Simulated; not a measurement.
# CrB: a trial structure relaxed, part 3 of 3

Where does CrB go from the start given, structure listed in a database for this formula (I4_1/amd, No. 141)?

DFT PBE, scalar-relativistic, plane waves, PAW. The steps go on from the part before.

**5. Changed: ecutwfc 40.4 Ry, scf.algorithm density_mixing**

File input.yaml:

```yaml
crystal:
  lattice:
    - [-1.4590185336, 1.4590185336, 7.8353834886]
    - [1.4590185336, -1.4590185336, 7.8353834886]
    - [1.4590185336, 1.4590185336, -7.8353834886]
  atoms:
    - { symbol: Cr, position: [0.1974965902, 0.1974965902, 0.0] }
    - { symbol: Cr, position: [0.9474965902, 0.4474965902, 0.5] }
    - { symbol: Cr, position: [0.5525034098, 0.0525034098, 0.5] }
    - { symbol: Cr, position: [0.8025034098, 0.8025034098, 0.0] }
    - { symbol: B, position: [0.3425868626, 0.3425868626, 0.0] }
    - { symbol: B, position: [0.0925868626, 0.5925868626, 0.5] }
    - { symbol: B, position: [0.4074131374, 0.9074131374, 0.5] }
    - { symbol: B, position: [0.6574131374, 0.6574131374, 0.0] }
basis:
  ecutwfc: "40.4 Ry"
kpoints:
  mp_grid: { grid: [18, 18, 18] }
hamiltonian:
  xc: pbe
scf:
  occupations: { method: gaussian, width: 0.1 }
  algorithm: density_mixing
output:
  forces: true
  eigenvalues: true
  stress: true
```

The run is started by

```sh
> dft run input.yaml --threads 4 --pin off --max-ram 10240MiB --backend cpu --events-out ev --progress --plain --runs-dir out
```

Log:

```text
Warning: RAYON_NUM_THREADS=4 ignored (pool sized by the plan → 4); use --threads N
basis.fft_grid_basis auto: the FFT boxes are laid along the combinations [[1, 0, 1], [0, 1, 1], [0, 0, 1]] of the cell's own vectors, 2.918, 2.918 and 8.103 Å long. The dense box has 24×24×64 points. Along the cell's own vectors, as sized, it would have 64×64×64, 7.11 times as many. Of the 16 symmetry operations that the crystal satisfies within crystal.symmetry.tolerance (time reversal apart; of a slab, those that keep its plane) the dense box along the cell's own vectors carries 16, and the one as laid loses 12 of those. basis.fft_grid_basis: typed keeps the cell's own vectors: state it where this run's energies or levels are differenced outside the engine with another run's, or held beside a run that keeps those vectors.
Engine: dft, aarch64-unknown-linux-gnu
Pseudopotentials: kind: paw
Pseudopotential: Cr, paw, valence charge 14, recommended cutoff 420 eV (normal), Cr.paw
Pseudopotential: B, paw, valence charge 3, recommended cutoff 420 eV (normal), B.paw
Functional definition: PBE
  parameter kappa = 0.804
  parameter beta = 0.06672455060314922
  exchange = pbe_x(kappa = kappa, mu = beta*pi^2/3)
  correlation = pbe_c(beta = beta)
Crystal: 8 atoms, lattice volume = 66.718 Å³
Basis set: ecut = 549.6700021689576 eV, 1969 PW (Γ), FFT grids on a1+a3, a2+a3, a3, exchange–correlation on 48×48×128 points (8 copies of the dense FFT grid, shifted against one another)
Bands: 42, of which v1, the nominal top of the filled ones, is band 34 counted from 1 (33 counted from 0)
Symmetry: 16 space group operations
Space group: I41/amd (ITA 141), of the structure as read, at distance tolerance 4.1e-5 Å
k-points: 480 of 5832
Non-local potential: Cr, projectors of the file, l = 0: 3, l = 1: 2, l = 2: 3, l = 3: 1
Non-local potential: B, projectors of the file, l = 0: 2, l = 1: 2, l = 2: 1
PAW form: soft (Blöchl's): semilocal exchange-correlation on the pseudo side does not see the compensation charge
PAW one-centre angular grid: Cr, 590 points (default); XC on 64 Gauss nodes
PAW one-centre angular grid: B, 110 points (default); XC on 64 Gauss nodes
Initial density: superposition of atomic densities (neutral atoms: chi_scale 0, normalization atom), corrected by the library's trained network
Initial wavefunctions: pseudopotential atomic-orbital guess
Functional: x = pbe(κ = 0.804, μ = 0.2195149727645171), c = pbe(β = 0.06672455060314922)
SCF iter   1: F=—  HF=-14138.972183 eV  |F-HF|=—  |Δ(HF+E_count)|=         —  Δρ=5.96e-3  dr2=1.19e-2  ethr=1.77e-3  ⟨swp⟩=5.9  Hψ=71734  notcnv=0
preconditioner: auto → Kerker (q_TF=auto, 2.737 Å⁻¹)  [metal: Δε(μ)=0.002 eV  Ē_g=5.528 eV  σ=0.100 eV  W_gap=0.01  n_scr=22 (ndim 8)  ℏωp=27.3 eV  f_vac=0.000  D(μ)=4.31/eV (n_scr^D=44)]
SCF iter   2: F=—  HF=-14138.969876 eV  |F-HF|=—  |Δ(HF+E_count)|=   2.31e-3  Δρ=2.61e-3  dr2=3.12e-3  ethr=1.76e-5  ⟨swp⟩=1.5  Hψ=25130  notcnv=0
SCF iter   3: F=—  HF=-14138.969676 eV  |F-HF|=—  |Δ(HF+E_count)|=   2.00e-4  Δρ=6.62e-4  dr2=3.59e-4  ethr=4.58e-6  ⟨swp⟩=2.3  Hψ=28696  notcnv=0
SCF iter   4: F=—  HF=-14138.969613 eV  |F-HF|=—  |Δ(HF+E_count)|=   6.30e-5  Δρ=1.68e-4  dr2=1.60e-5  ethr=5.29e-7  ⟨swp⟩=2.0  Hψ=27968  notcnv=0
SCF iter   5: F=—  HF=-14138.969659 eV  |F-HF|=—  |Δ(HF+E_count)|=   4.60e-5  Δρ=8.73e-5  dr2=4.45e-6  ethr=2.35e-8  ⟨swp⟩=3.0  Hψ=37745  notcnv=0
SCF iter   6: F=-14138.969658 eV  HF=-14138.969658 eV  |F-HF|=1.48e-8  |Δ(HF+E_count)|=   1.30e-6  Δρ=1.13e-5  dr2=5.68e-8  ethr=1.47e-10  ⟨swp⟩=5.4  Hψ=84067  notcnv=0
SCF 1 converged in 6 iterations: F = -14138.969658 eV  dr2 = 5.68e-8
SCF converged after 6 iterations
Free energy (F): -14138.969658 eV
Harris-Foulkes:  -14138.969658 eV  (|F-HF|=1.48e-8)
Internal energy: -14138.947898 eV  (E = F + TS)
E sigma→0 (E₀):  -14138.958778 eV
Entropy (-TS):   -0.021760 eV (-2.720 meV/atom)
Fermi energy:    18.284941 eV
--- Per-component energies (eV) ---
  E_band       = -535.157287
  E_kinetic    = 1580.370616
  E_local      = -5258.813107  (includes V_loc(G=0)·N_el)
  E_nonlocal   = 357.868456
  E_hartree    = 2314.655483
  E_xc         = -695.426382
  E_vxc        = -876.407307  (∫ρ·V_xc dr)
  E_paw        = -5093.777367  (= ΣΔE_a)
  E_vpaw       = -967.480771  (= ΣTr[D̂ρ^β])
  E_aug_tail   = 0.000245  (compensation charges beyond the density's cutoff)
  E_ewald      = -7343.825843
  E_smearing   = -0.021760  (= −TS)
  E_closure    = 0.000000  (closes the sum)
  Σ components = -14138.969658   (vs F -14138.969658, Δ=0.00e0)
--- Forces (eV/Å), atoms counted from 1 ---
  atom   1  Cr     0.00000000     0.00000000    -0.00151558
  atom   2  Cr    -0.00000000     0.00000000    -0.00151558
  atom   3  Cr     0.00000000     0.00000000     0.00151558
  atom   4  Cr     0.00000000     0.00000000     0.00151558
  atom   5  B      0.00000000     0.00000000     0.00102147
  atom   6  B      0.00000000     0.00000000     0.00102147
  atom   7  B      0.00000000    -0.00000000    -0.00102147
  atom   8  B      0.00000000    -0.00000000    -0.00102147
  max |Σ_I F_I| component: 6.02e-18 eV/Å
--- Stress (GPa, compression-positive) ---
       -0.049869       0.000000      -0.000000
        0.000000      -0.049869      -0.000000
       -0.000000      -0.000000      -0.038112
  P = ⅓ Tr σ = -0.0459 GPa (-0.459 kbar)
--- Band table (eV; the first three rows and the last of 480) ---
  k-point 0: bands = ["-53.7652", "-53.7315", "-53.6832", "-53.6492", "-25.2971", "-25.1105", "-25.1105", "-25.1060", "-25.1060", "-25.0934", "-25.0885", "-24.9530", "-24.9530", "-24.9275", "-24.9275", "-24.8751", "4.8951", "5.8666", "9.3745", "11.0421", "13.9520", "14.3635", "14.5508", "14.7776", "14.7776", "15.0448", "15.0448", "15.1809", "16.2031", "16.4321", "17.6365", "17.6737", "17.6737", "17.9810", "18.3396", "18.3396", "18.5197", "18.6188", "18.6639", "19.0123", "20.0840", "20.0840"]
  k-point 1: bands = ["-53.7630", "-53.7298", "-53.6834", "-53.6500", "-25.2934", "-25.1383", "-25.1219", "-25.1106", "-25.1103", "-25.0962", "-25.0577", "-24.9571", "-24.9506", "-24.9366", "-24.9277", "-24.8754", "4.9888", "5.9358", "9.4851", "11.1245", "13.7843", "14.1480", "14.4024", "14.4829", "14.8793", "15.0205", "15.1327", "15.2151", "16.4336", "16.5851", "17.3598", "17.4572", "17.8232", "17.8568", "18.1759", "18.4661", "18.4798", "18.6721", "18.7428", "19.0369", "19.9455", "20.2316"]
  k-point 2: bands = ["-53.7565", "-53.7248", "-53.6840", "-53.6521", "-25.2828", "-25.1738", "-25.1482", "-25.1221", "-25.1104", "-25.1091", "-25.0282", "-24.9681", "-24.9629", "-24.9457", "-24.9266", "-24.8777", "5.2636", "6.1403", "9.8103", "11.3542", "13.4575", "13.5721", "13.8785", "14.4089", "14.5923", "15.1582", "15.1980", "15.3335", "16.7375", "16.8746", "16.9377", "17.1225", "17.4507", "17.7805", "17.9854", "18.4882", "18.6803", "18.8517", "18.8991", "19.1425", "19.6400", "20.5605"]
  k-point 479: bands = ["-53.7517", "-53.7517", "-53.6629", "-53.6629", "-25.2377", "-25.2377", "-25.1287", "-25.1287", "-25.0808", "-25.0808", "-24.9710", "-24.9710", "-24.9393", "-24.9393", "-24.9164", "-24.9164", "5.3085", "5.3085", "10.2669", "10.2669", "14.2999", "14.2999", "14.6723", "14.6723", "14.7201", "14.7201", "15.1038", "15.1038", "16.2332", "16.2332", "17.6998", "17.6998", "17.7764", "17.7764", "18.6622", "18.6622", "18.7903", "18.7903", "18.8478", "18.8478", "19.2856", "19.2856"]
```

Run time: 23 s. Hardware: 4 threads of Arm Neoverse V2, shared host; peak memory 1.4 GiB.

```
    run     ending  energy change  pressure (GPa)  gap (eV)  force (eV/Å)  cycles  time
 step 4  converged              0             0.0      0.00          0.00       -  72 s
variant  converged  -2.1 meV/atom             0.0      0.00          0.00       6  23 s
```

Changing the cutoff and solver moves the energy by -2.1 meV/atom. More plane waves (549.67 against 420 eV) lower the energy, so the reference carries about that much basis error.

**6. Results**

The summary covers parts 1 to 3. Changes of volume or cell count from the first structure of part 1.

Formation energies count from the elements, computed with the same settings in runs not shown here.

```
                          quantity                                                                       value
               cell (conventional)  a = 2.918 Å, b = 2.918 Å, c = 15.671 Å, α = 90.00°, β = 90.00°, γ = 90.00°
                       space group                                                          I4_1/amd (No. 141)
                            volume                                                                8.34 Å³/atom
                   gap on the mesh                                                                none (metal)
formation energy from the elements                                                              -0.536 eV/atom
```

What this shows: The space group stayed I4_1/amd, and from the first guess the volume went from 8.20 to 8.34 Å³/atom. With -0.54 eV/atom it lies under the elements, which doesn't yet make it stable against other compounds of them. A spin-polarised run here lost its starting moments, which speaks against magnetism, though one start doesn't rule it out.
